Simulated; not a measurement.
# Co: substituted relatives, part 2 of 4

What happens to the structure of Co under Co → Ni; Co → Fe? Each swap replaces an element on all its sites; cell and atoms are relaxed again.

DFT PBE, scalar-relativistic, plane waves, PAW. The steps go on from the part before.

### 5 The relaxation (Ni)

input.yaml

```yaml
crystal:
  lattice:
    - [2.4883505011, 0.0, 0.0]
    - [-1.2441752506, 2.1549747475, 0.0]
    - [0.0, 0.0, 8.1351785185]
  atoms:
    - { symbol: Ni, position: [0.0, 0.0, 0.0], spin: 0.78 }
    - { symbol: Ni, position: [0.3333333333, 0.6666666667, 0.25], spin: 0.79 }
    - { symbol: Ni, position: [0.0, 0.0, 0.5], spin: 0.78 }
    - { symbol: Ni, position: [0.6666666667, 0.3333333333, 0.75], spin: 0.79 }
basis:
  ecutwfc: 420
kpoints:
  mp_grid: { grid: [18, 18, 6] }
hamiltonian:
  xc: pbe
scf:
  occupations: { method: gaussian, width: 0.1 }
output:
  forces: true
  stress: true
  eigenvalues: true
  populations: true
  write_density: true
  write_potential: true
  elf: true
  volumetric_format: npy
magnetization:
  spin_polarized: true
relax:
  adjacent_minimum: "off"
  f_tol: 0.01
  max_steps: 60
  cell: { stress_tol: 0.1 }
```

The run is started by

```console
$ dft run input.yaml --threads 1 --pin off --max-ram 2560MiB --backend cpu --events-out ev --progress --plain --runs-dir out
```

What it wrote:

```text
Warning: RAYON_NUM_THREADS=1 ignored (pool sized by the plan → 1); use --threads N
Engine: dft, x86_64-unknown-linux-gnu
Pseudopotentials: kind: paw
Pseudopotential: Ni, paw, valence charge 18, recommended cutoff 420 eV (normal), Ni.paw
Functional definition: PBE
  parameter kappa = 0.804
  parameter beta = 0.06672455060314922
  exchange = pbe_x(kappa = kappa, mu = beta*pi^2/3)
  correlation = pbe_c(beta = beta)
Crystal: 4 atoms, lattice volume = 43.624 Å³
Basis set: ecut = 420 eV, 825 PW (Γ), exchange–correlation on 36×36×120 points (8 copies of the dense FFT grid, shifted against one another)
Bands: 46, of which v1, the nominal top of the filled ones, is band 36 counted from 1 (35 counted from 0)
Symmetry: 24 space group operations
Space group: P63/mmc (ITA 194), of the structure as read, at distance tolerance 3.5e-5 Å
Magnetic group: BNS 194.263 (UNI 1493), of the structure as read, at distance tolerance 3.5e-5 Å
k-points: 148 of 1944
Non-local potential: Ni, projectors of the file, l = 0: 3, l = 1: 2, l = 2: 3, l = 3: 1
PAW form: soft (Blöchl's): semilocal exchange-correlation on the pseudo side does not see the compensation charge
PAW one-centre angular grid: Ni, 590 points (default); XC on 64 Gauss nodes
Initial density: superposition of atomic densities (chi_scale 0.1, normalization cell)
Starting moments: Σ|m| = 3.14 μB on 4 of 4 sites
Initial wavefunctions: pseudopotential atomic-orbital guess
Functional: x = pbe(κ = 0.804, μ = 0.2195149727645171), c = pbe(β = 0.06672455060314922)
iter 1 solved again at ethr=2.79e-3 eV; its pass at ethr=3.10e-3 eV (dr2=2.01e0 eV) is discarded
SCF iter   1: F=—  HF=-23355.724845 eV  |F-HF|=—  |Δ(HF+E_count)|=         —  Δρ=6.87e-2 (↑1.85e-2 ↓6.87e-2)  dr2=2.01e0  dr2_m=2.66e-1  M=3.239 μB ∫|m|=3.411 μB  β_m=0.30  ethr=2.79e-3  ⟨swp⟩=1.7  Hψ=58684  notcnv=0
Mixer restart at iter 1: flushing history
preconditioner: auto → Kerker (q_TF=auto, 2.966 Å⁻¹)  [metal: Δε(μ)=0.003 eV  Ē_g=9.382 eV  σ=0.100 eV  W_gap=0.02  n_scr=12 (ndim 8)  ℏωp=35.6 eV  f_vac=0.000  D(μ)=7.03/eV (n_scr^D=108)]
spin=Collinear: Kerker preconditioning applied to the charge; magnetization (m = ρ↑ − ρ↓) channel mixes plain (no charge-response kernel on spin).
SCF iter   2: F=—  HF=-23355.524089 eV  |F-HF|=—  |Δ(HF+E_count)|=   2.01e-1  Δρ=2.48e-2 (↑2.48e-2 ↓1.55e-2)  dr2=5.36e-2  dr2_m=1.16e-1  M=3.139 μB ∫|m|=3.366 μB  β_m=0.31  ethr=2.79e-3  ⟨swp⟩=2.0  Hψ=20758  notcnv=0
SCF iter   3: F=—  HF=-23356.741707 eV  |F-HF|=—  |Δ(HF+E_count)|=         —  Δρ=2.14e-2 (↑2.14e-2 ↓8.60e-3)  dr2=9.48e-2  dr2_m=4.17e-2  M=3.054 μB ∫|m|=3.325 μB  β_m=0.31  ethr=7.44e-5  ⟨swp⟩=2.1  Hψ=24176  notcnv=0  defer=875
Mixer restart at iter 3: flushing history
SCF iter   4: F=—  HF=-23357.574864 eV  |F-HF|=—  |Δ(HF+E_count)|=   8.33e-1  Δρ=1.35e-2 (↑1.35e-2 ↓1.12e-2)  dr2=1.07e-1  dr2_m=6.07e-3  M=2.906 μB ∫|m|=3.207 μB  β_m=0.65  ethr=7.44e-5  ⟨swp⟩=2.2  Hψ=22270  notcnv=0  defer=891
SCF iter   5: F=—  HF=-23358.566717 eV  |F-HF|=—  |Δ(HF+E_count)|=   9.92e-1  Δρ=1.69e-2 (↑4.33e-3 ↓1.69e-2)  dr2=9.94e-2  dr2_m=2.68e-2  M=2.662 μB ∫|m|=3.009 μB  β_m=0.42  ethr=7.44e-5  ⟨swp⟩=2.0  Hψ=25178  notcnv=0  defer=927
SCF iter   6: F=—  HF=-23358.649939 eV  |F-HF|=—  |Δ(HF+E_count)|=   8.32e-2  Δρ=7.25e-3 (↑4.28e-3 ↓7.25e-3)  dr2=2.96e-2  dr2_m=2.20e-3  M=2.631 μB ∫|m|=2.971 μB  β_m=0.68  ethr=7.44e-5  ⟨swp⟩=1.6  Hψ=15956  notcnv=0  defer=924
SCF iter   7: F=—  HF=-23358.852879 eV  |F-HF|=—  |Δ(HF+E_count)|=   2.03e-1  Δρ=3.77e-3 (↑1.32e-3 ↓3.77e-3)  dr2=3.69e-3  dr2_m=1.45e-3  M=2.528 μB ∫|m|=2.888 μB  β_m=0.60  ethr=4.11e-5  ⟨swp⟩=2.0  Hψ=24528  notcnv=0  defer=939
SCF iter   8: F=—  HF=-23358.851853 eV  |F-HF|=—  |Δ(HF+E_count)|=   1.03e-3  Δρ=1.24e-3 (↑1.03e-3 ↓1.24e-3)  dr2=3.53e-4  dr2_m=3.76e-4  M=2.528 μB ∫|m|=2.888 μB  β_m=0.80  ethr=5.13e-6  ⟨swp⟩=2.1  Hψ=20195  notcnv=0  defer=939
SCF iter   9: F=—  HF=-23358.852535 eV  |F-HF|=—  |Δ(HF+E_count)|=   6.82e-4  Δρ=5.69e-4 (↑5.69e-4 ↓5.63e-4)  dr2=3.59e-4  dr2_m=2.59e-5  M=2.523 μB ∫|m|=2.887 μB  β_m=0.88  ethr=4.91e-7  ⟨swp⟩=2.0  Hψ=19090  notcnv=0  defer=939
SCF iter  10: F=—  HF=-23358.852397 eV  |F-HF|=—  |Δ(HF+E_count)|=   1.38e-4  Δρ=1.51e-3 (↑1.21e-3 ↓1.51e-3)  dr2=1.78e-3  dr2_m=1.25e-5  M=2.524 μB ∫|m|=2.889 μB  β_m=0.64  ethr=4.91e-7  ⟨swp⟩=2.0  Hψ=24226  notcnv=0  defer=939  recentre
SCF iter  11: F=—  HF=-23358.852524 eV  |F-HF|=—  |Δ(HF+E_count)|=   1.26e-4  Δρ=2.92e-4 (↑1.92e-4 ↓2.92e-4)  dr2=7.82e-5  dr2_m=1.94e-6  M=2.524 μB ∫|m|=2.889 μB  β_m=0.82  ethr=4.91e-7  ⟨swp⟩=2.0  Hψ=23909  notcnv=0  defer=939
SCF iter  12: F=—  HF=-23358.852522 eV  |F-HF|=—  |Δ(HF+E_count)|=   1.51e-6  Δρ=8.06e-5 (↑4.71e-5 ↓8.06e-5)  dr2=2.33e-6  dr2_m=1.04e-6  M=2.525 μB ∫|m|=2.890 μB  β_m=0.65  ethr=1.09e-7  ⟨swp⟩=2.2  Hψ=17789  notcnv=0  defer=939
SCF iter  13: F=—  HF=-23358.852522 eV  |F-HF|=—  |Δ(HF+E_count)|=   1.61e-7  Δρ=2.47e-5 (↑1.23e-5 ↓2.47e-5)  dr2=5.07e-7  dr2_m=3.15e-8  M=2.525 μB ∫|m|=2.890 μB  β_m=0.80  ethr=3.23e-9  ⟨swp⟩=2.1  Hψ=18924  notcnv=0  defer=939
SCF iter  14: F=—  HF=-23358.852522 eV  |F-HF|=—  |Δ(HF+E_count)|=   1.37e-7  Δρ=2.62e-5 (↑1.27e-5 ↓2.62e-5)  dr2=5.75e-7  dr2_m=2.38e-8  M=2.525 μB ∫|m|=2.890 μB  β_m=0.78  ethr=7.04e-10  ⟨swp⟩=1.0  Hψ=13618  notcnv=0  defer=939
SCF iter  15: F=—  HF=-23358.852522 eV  |F-HF|=—  |Δ(HF+E_count)|=   2.76e-8  Δρ=5.56e-6 (↑1.60e-6 ↓5.56e-6)  dr2=4.53e-9  dr2_m=4.38e-9  M=2.525 μB ∫|m|=2.890 μB  β_m=0.89  ethr=7.04e-10  ⟨swp⟩=2.2  Hψ=16789  notcnv=0  defer=939
SCF iter  16: F=-23358.852522 eV  HF=-23358.852522 eV  |F-HF|=8.52e-9  |Δ(HF+E_count)|=   5.22e-9  Δρ=6.03e-6 (↑1.19e-6 ↓6.03e-6)  dr2=1.05e-8  dr2_m=3.54e-9  M=2.525 μB ∫|m|=2.890 μB  ethr=6.29e-12  ⟨swp⟩=10.6  Hψ=86529  notcnv=0
SCF 1 converged in 16 iterations: F = -23358.852522 eV  dr2 = 1.05e-8
relax step   1: F+E_penalty+E_count = -23358.85252237 eV  Δ(F+E_penalty+E_count) = +0.000e0 eV  max|allowed force component| = 8.095e-18 eV/Å  Δτ_max = 0.0000 Å  P = -0.084 GPa  Ω = 43.624 Å³  (16 SCF iters, dr2 threshold 1.00e-7 eV, accepted)
[... 11 lines left out ...]
relax step   2: F+E_penalty+E_count = -23358.85273908 eV  Δ(F+E_penalty+E_count) = -2.167e-4 eV  max|allowed force component| = 5.551e-17 eV/Å  Δτ_max = 0.0000 Å  P = -0.041 GPa  Ω = 43.614 Å³  energy of the carried Pulay correction = +3.369e-6 eV  (4 SCF iters, dr2 threshold 4.00e-7 eV, accepted)
[... 10 lines left out ...]
relax step   3: F+E_penalty+E_count = -23358.85287572 eV  Δ(F+E_penalty+E_count) = -1.366e-4 eV  max|allowed force component| = 1.735e-17 eV/Å  Δτ_max = 0.0000 Å  P = -0.019 GPa  Ω = 43.609 Å³  energy of the carried Pulay correction = +5.314e-6 eV  (6 SCF iters, dr2 threshold 3.31e-7 eV, accepted)
[... 11 lines left out ...]
relax step   4: F+E_penalty+E_count = -23358.85287004 eV  Δ(F+E_penalty+E_count) = +5.685e-6 eV  max|allowed force component| = 1.388e-17 eV/Å  Δτ_max = 0.0000 Å  P = -0.020 GPa  Ω = 43.609 Å³  stress off target by 2.31e-2 GPa  SCF on the basis re-selected at this cell (its energy is not comparable with the rows above)  (8 SCF iters)
basis re-selected at this cell: Δ(F+E_penalty+E_count) = +5.685e-6 eV, ΔP = -0.001 GPa vs the last step (what re-selecting the basis moved, of the pressure what is left beyond the Pulay correction that the steps carried, after the strain that the cell walked since its last selection, with what the two solves' SCF thresholds leave and, on support functions, any second-order correction that the steps lacked; it is no measure of the basis error at this ecutwfc). This SCF's stress stands 2.31e-2 GPa from its target on what of the cell is left free (relax.cell.stress_tol is 1.00e-1 GPa) and its largest allowed force component is 1.39e-17 eV/Å (relax.f_tol is 1.00e-2 eV/Å): within both
SCF converged after 8 iterations
Magnetization: 2.5237 μB (37.2619 up, 34.7381 down)
Absolute magnetization: 2.8916 μB (∫|ρ↑−ρ↓|, with the PAW one-centre terms)
Spin contamination: 0.0284 ħ² per cell (⟨S²⟩ above its minimum at these occupations)
Per-site moments (μB) at R_I (Å): [(0.6617645865721173, 1.025001960589543), (0.6780585797443159, 1.025001960589543), (0.6617645865721172, 1.025001960589543), (0.6780585797443157, 1.025001960589543)]
Free energy (F): -23358.852870 eV
Harris-Foulkes:  -23358.852870 eV  (|F-HF|=1.49e-10)
Internal energy: -23358.816140 eV  (E = F + TS)
E sigma→0 (E₀):  -23358.834505 eV
Entropy (-TS):   -0.036730 eV (-9.182 meV/atom)
Fermi energy:    18.151705 eV
--- Per-component energies (eV) ---
  E_band       = -1139.701108
  E_kinetic    = 1128.356186
  E_local      = -13762.970479  (includes V_loc(G=0)·N_el)
  E_nonlocal   = 2542.513440
  E_hartree    = 5745.127893
  E_xc         = -339.108527
  E_vxc        = -437.274584  (∫ρ·V_xc dr)
  E_paw        = -6518.781099  (= ΣΔE_a)
  E_vpaw       = -2100.582828  (= ΣTr[D̂ρ^β])
  E_aug_tail   = 0.002067  (compensation charges beyond the density's cutoff)
  E_ewald      = -12153.955622
  E_smearing   = -0.036730  (= −TS)
  E_closure    = 0.000000  (closes the sum)
  Σ components = -23358.852870   (vs F -23358.852870, Δ=0.00e0)
--- Forces (eV/Å), atoms counted from 1 ---
  atom   1  Ni     0.00000000     0.00000000     0.00000000
  atom   2  Ni    -0.00000000     0.00000000     0.00000000
  atom   3  Ni     0.00000000    -0.00000000     0.00000000
  atom   4  Ni     0.00000000    -0.00000000    -0.00000000
  max |Σ_I F_I| component: 2.52e-29 eV/Å
--- Stress (GPa, compression-positive) ---
       -0.017754      -0.000000      -0.000000
       -0.000000      -0.017754      -0.000000
       -0.000000      -0.000000      -0.023093
  P = ⅓ Tr σ = -0.0195 GPa (-0.195 kbar)
--- Band table (eV; the first three rows and the last of 296) ---
  k-point 0 ↑: bands = ["-85.5309", "-85.5240", "-85.4927", "-85.4857", "-45.9934", "-45.9091", "-45.8595", "-45.8198", "-45.8198", "-45.8118", "-45.8118", "-45.7909", "-45.7909", "-45.7828", "-45.7828", "-45.7741", "9.0255", "11.2400", "11.2455", "13.2424", "15.3235", "15.3974", "15.6707", "15.7035", "15.7035", "15.7045", "15.7045", "15.9111", "15.9111", "15.9515", "15.9515", "16.6754", "16.6754", "16.9331", "16.9331", "17.1578", "17.1578", "17.4845", "17.4845", "17.6966", "23.6537", "32.3028", "32.3181", "40.3507", "40.9923", "41.7655"]
[... 3 lines left out ...]
--- Relaxed structure (3 steps of the walk, 3 accepted, 1 SCFs on fresh bases) ---
  F+E_penalty+E_count = -23358.85287004 eV   max|allowed force component| = 1.388e-17 eV/Å   (the final SCF, on the basis selected at the relaxed cell)
  cell:  # Å, volume = 43.6092 Å³
    - [2.484853237792832, 2.8826904788469938e-11, 1.4521355381082058e-33]
    - [-1.2424266189213808, 2.1519460285901935, -1.351176567179333e-33]
    - [4.74747501621592e-33, -2.35982888989639e-33, 8.155404530059508]
  atoms:
    - { symbol: Ni, position: [-5.355737482520097e-35, -1.41970107407287e-35, 0.0] }
    - { symbol: Ni, position: [0.3333333333333333, 0.6666666666666667, 0.24999999999999997] }
    - { symbol: Ni, position: [-5.635022939732613e-35, -1.9782719884866841e-35, 0.49999999999999994] }
    - { symbol: Ni, position: [0.6666666666666667, 0.3333333333333333, 0.7499999999999999] }
--- Löwdin populations: 4 sites ---
  site symbol       q [e]    m [muB]
     0     Ni     17.7832     0.6534
     1     Ni     17.7788     0.6697
     2     Ni     17.7832     0.6534
     3     Ni     17.7788     0.6697
  spilling = 0.012168 (of n_electrons = 72.000000)
```

Wall time 2 min (1 thread of Intel Xeon Platinum 8488C (Sapphire Rapids), shared host); peak memory 0.77 GiB.

Relaxation path:

| step | energy from step 1 (eV/cell) | largest force component (eV/Å) | pressure (GPa) | volume (Å³) |
| --- | --- | --- | --- | --- |
| 1 | 0.0000 | 0.0000 | -0.08 | 43.62 |
| 2 | -0.0002 | 0.0000 | -0.04 | 43.61 |
| 3 | -0.0004 | 0.0000 | -0.02 | 43.61 |
| 4 | -0.0003 | 0.0000 | -0.02 | 43.61 |

Step 1 is the start. Step 4 repeats the geometry before it on a plane-wave basis chosen anew for that cell, so its energy need not be comparable with the rows above.

|  | before | after | change |
| --- | --- | --- | --- |
| a (Å) | 2.488 | 2.485 | -0.1 % |
| b (Å) | 2.488 | 2.485 | -0.1 % |
| c (Å) | 8.135 | 8.155 | +0.2 % |
| volume (Å³/atom) | 10.91 | 10.90 | 0.0 % |
| shortest distance (Å) | 2.488 | 2.485 | -0.1 % |
| space group (0.01 Å) | P6_3/mmc | P6_3/mmc | same |

Forces and stress were held to the start's 24 operations: a distortion of lower symmetry was not tested.

By site:

```tsv
atom	moment in the atom's sphere (μB)	Löwdin electrons
Ni1	0.66	17.78
Ni2	0.68	17.78
Ni3	0.66	17.78
Ni4	0.68	17.78
```

The Löwdin counts miss 0.88 of the 72 electrons, which the atomic orbitals do not span, so they are no charges.

Density in a lattice plane of the grid's cell (edges 2.48 and 8.16 Å, at 1.000 of the third edge), which holds Ni.

Ten even steps from ' ' (0.25 e/Å³) to '@' (60.66 e/Å³):
```
::..          ..
                
                
                
                
                
                
                
::..          ..
@@==          ==
::..          ..
                
                
                
                
                
                
                
::..          ..
@@==          ==
```
Columns run along the first of these edges and rows up along the second, over one cell in 8 and 20 even steps from the bottom left corner. Atoms in the plane (fractional): Ni at (1.00, 1.00), Ni at (1.00, 0.50).

ELF in the same plane.

Values, 12 rows by 6 columns:
```
0.25 0.21 0.19 0.27 0.19 0.21
0.30 0.27 0.19 0.16 0.19 0.27
0.31 0.21 0.19 0.23 0.19 0.21
0.30 0.27 0.19 0.17 0.19 0.27
0.25 0.21 0.19 0.27 0.19 0.21
0.71 0.43 0.20 0.23 0.20 0.43
0.25 0.21 0.19 0.27 0.19 0.21
0.30 0.27 0.19 0.17 0.19 0.27
0.31 0.21 0.19 0.23 0.19 0.21
0.30 0.27 0.19 0.16 0.19 0.27
0.25 0.21 0.19 0.27 0.19 0.21
0.74 0.44 0.20 0.23 0.20 0.44
```
Columns run along the first of these edges and rows up along the second, over one cell in 6 and 12 even steps from the bottom left corner. Atoms in the plane (fractional): Ni at (1.00, 1.00), Ni at (1.00, 0.50).

Both are smooth fields of the valence electrons: close to the nuclei they are not physical.

Spin density (up less down) in a lattice plane of the grid's cell (edges 2.48 and 8.16 Å, at 1.000 of the third edge), which holds Ni.

Ten even steps from ' ' (-0.01 e/Å³) to '@' (2.83 e/Å³):
```
::..          ..
                
                
                
                
                
                
                
::..          ..
@@--          --
::..          ..
                
                
                
                
                
                
                
::..          ..
@@==          ==
```
Columns run along the first of these edges and rows up along the second, over one cell in 8 and 20 even steps from the bottom left corner. Atoms in the plane (fractional): Ni at (1.00, 1.00), Ni at (1.00, 0.50).

### 6 The substitution Co → Fe

The start of Fe: fractional positions of relaxed Co, cell scaled by 1.032, a guess from tabulated radii. Atoms that may carry a moment start with parallel spins.

### 7 Quick check of gap, pressure and forces (Fe)

input.yaml

```yaml
crystal:
  lattice:
    - [2.5704882176, 0.0, 0.0]
    - [-1.2852441088, 2.2261080965, 0.0]
    - [0.0, 0.0, 8.3495821101]
  atoms:
    - { symbol: Fe, position: [0.0, 0.0, 0.0], spin: 4.0 }
    - { symbol: Fe, position: [0.3333333333, 0.6666666667, 0.25], spin: 4.0 }
    - { symbol: Fe, position: [0.0, 0.0, 0.5], spin: 4.0 }
    - { symbol: Fe, position: [0.6666666667, 0.3333333333, 0.75], spin: 4.0 }
basis:
  ecutwfc: 420
kpoints:
  mp_grid: { grid: [12, 12, 2] }
hamiltonian:
  xc: pbe
scf:
  occupations: { method: gaussian, width: 0.1 }
  lower_state_search: "off"
output:
  forces: true
  stress: true
  eigenvalues: true
  populations: true
magnetization:
  spin_polarized: true
```

The run is started by

```console
$ dft run input.yaml --threads 1 --pin off --max-ram 2560MiB --backend cpu --events-out ev --progress --plain --runs-dir out
```

What it wrote:

```text
[... 41 lines left out ...]
SCF 1 converged in 12 iterations: F = -17921.178974 eV  dr2 = 1.12e-9
SCF converged after 12 iterations
an eigenvalue changed by more than its tolerance at an iteration that met the thresholds in force, so the SCF went on 1 time: the last check found none over its tolerance
Magnetization: 10.4174 μB (37.2087 up, 26.7913 down)
Absolute magnetization: 10.7908 μB (∫|ρ↑−ρ↓|, with the PAW one-centre terms)
Spin contamination: 0.1632 ħ² per cell (⟨S²⟩ above its minimum at these occupations)
Per-site moments (μB) at R_I (Å): [(2.6519805017922082, 1.0564905339142792), (2.6203596192110963, 1.0564905339142792), (2.6519805017922087, 1.0564905339142792), (2.6203596192110963, 1.0564905339142792)]
Free energy (F): -17921.178974 eV
Harris-Foulkes:  -17921.178974 eV  (|F-HF|=7.28e-10)
Internal energy: -17921.152050 eV  (E = F + TS)
E sigma→0 (E₀):  -17921.165512 eV
Entropy (-TS):   -0.026924 eV (-6.731 meV/atom)
Fermi energy:    17.704505 eV
--- Per-component energies (eV) ---
  E_band       = -904.455590
  E_kinetic    = 1395.785860
  E_local      = -8514.463961  (includes V_loc(G=0)·N_el)
  E_nonlocal   = 882.928145
  E_hartree    = 3569.028433
  E_xc         = -469.067590
  E_vxc        = -603.849155  (∫ρ·V_xc dr)
  E_paw        = -5470.107002  (= ΣΔE_a)
  E_vpaw       = -1202.918448  (= ΣTr[D̂ρ^β])
  E_aug_tail   = 0.003127  (compensation charges beyond the density's cutoff)
  E_ewald      = -9315.259061
  E_smearing   = -0.026924  (= −TS)
  E_closure    = -0.000000  (closes the sum)
  Σ components = -17921.178974   (vs F -17921.178974, Δ=0.00e0)
--- Forces (eV/Å), atoms counted from 1 ---
  atom   1  Fe     0.00000000     0.00000000     0.00000000
  atom   2  Fe    -0.00000000     0.00000000     0.00000000
  atom   3  Fe    -0.00000000    -0.00000000     0.00000000
  atom   4  Fe    -0.00000000    -0.00000000     0.00000000
  max |Σ_I F_I| component: 1.85e-17 eV/Å
--- Stress (GPa, compression-positive) ---
        1.073193       0.000000       0.000000
        0.000000       1.073193       0.000000
        0.000000       0.000000       4.083964
  P = ⅓ Tr σ = 2.0768 GPa (20.768 kbar)
--- Band table (eV; the first three rows and the last of 76) ---
  k-point 0 ↑: bands = ["-70.6467", "-70.6352", "-70.5674", "-70.5559", "-36.7943", "-36.6222", "-36.6220", "-36.5675", "-36.5675", "-36.5618", "-36.5618", "-36.4606", "-36.4606", "-36.4549", "-36.4549", "-36.4469", "9.1207", "11.2117", "11.2523", "12.7242", "14.8983", "14.9435", "15.0660", "15.0660", "15.0933", "15.0933", "15.2486", "15.4114", "15.4114", "15.4265", "15.4265", "15.9821", "15.9821", "16.4316", "16.4316", "16.6303", "16.6303", "17.1052", "17.1052", "17.4567", "23.7290", "31.6613", "31.6855", "37.7012", "38.2430", "39.1317", "40.3931", "40.7188"]
  k-point 1 ↑: bands = ["-70.6413", "-70.6413", "-70.5612", "-70.5612", "-36.7441", "-36.7441", "-36.5647", "-36.5647", "-36.5647", "-36.5647", "-36.4985", "-36.4985", "-36.4577", "-36.4577", "-36.4577", "-36.4577", "9.7058", "9.7058", "12.5150", "12.5150", "15.0932", "15.0932", "15.1402", "15.1402", "15.1402", "15.1402", "15.3181", "15.3181", "15.3181", "15.3181", "15.8906", "15.8906", "16.1978", "16.1978", "16.1978", "16.1978", "16.9169", "16.9169", "16.9169", "16.9169", "26.5194", "26.5194", "37.1702", "37.1702", "38.0142", "38.0142", "40.0293", "40.0293"]
  k-point 2 ↑: bands = ["-70.6435", "-70.6326", "-70.5648", "-70.5539", "-36.7867", "-36.6319", "-36.6240", "-36.5846", "-36.5723", "-36.5670", "-36.5660", "-36.4743", "-36.4715", "-36.4648", "-36.4585", "-36.4499", "9.3528", "11.4103", "11.4490", "12.8744", "14.7259", "14.8454", "14.9862", "14.9883", "15.1664", "15.1788", "15.1819", "15.4442", "15.4915", "15.5168", "15.5262", "15.8120", "15.8977", "16.2455", "16.4536", "16.6172", "16.6213", "16.7233", "17.1183", "18.6096", "23.7601", "31.8195", "31.8417", "36.3654", "37.4254", "37.5555", "38.6629", "39.1562"]
  k-point 37 ↓: bands = ["-67.4958", "-67.4958", "-67.4711", "-67.4711", "-33.7627", "-33.7627", "-33.7226", "-33.7226", "-33.7067", "-33.7067", "-33.6580", "-33.6580", "-33.5525", "-33.5525", "-33.5489", "-33.5489", "15.6647", "15.6647", "15.7073", "15.7073", "15.7185", "15.7185", "15.7750", "15.7750", "16.8432", "16.8432", "16.9957", "16.9957", "18.5152", "18.5152", "19.0781", "19.0781", "19.7163", "19.7163", "19.9101", "19.9101", "23.7632", "23.7632", "24.2246", "24.2246", "24.8250", "24.8250", "27.4149", "27.4149", "29.0179", "29.0179", "29.7724", "29.7724"]
--- Löwdin populations: 4 sites ---
  site symbol       q [e]    m [muB]
     0     Fe     15.7726     2.6860
     1     Fe     15.7876     2.6580
     2     Fe     15.7726     2.6860
     3     Fe     15.7876     2.6580
  spilling = 0.013743 (of n_electrons = 64.000000)
```

Wall time 9.2 s (1 thread of Intel Xeon Platinum 8488C (Sapphire Rapids), shared host); peak memory 0.47 GiB.

Site by site:

```tsv
atom	moment in the atom's sphere (μB)	Löwdin electrons
Fe1	2.65	15.77
Fe2	2.62	15.79
Fe3	2.65	15.77
Fe4	2.62	15.79
```

The Löwdin counts miss 0.88 of the 64 electrons, which the atomic orbitals do not span, so they are no charges.

From the probe: pressure 2.1 GPa, largest force 0.00 eV/Å, gap on this mesh none (metal). The gap decides the next run's mesh: 18×18×6 points.

(Part 2 of 4 ends here.)
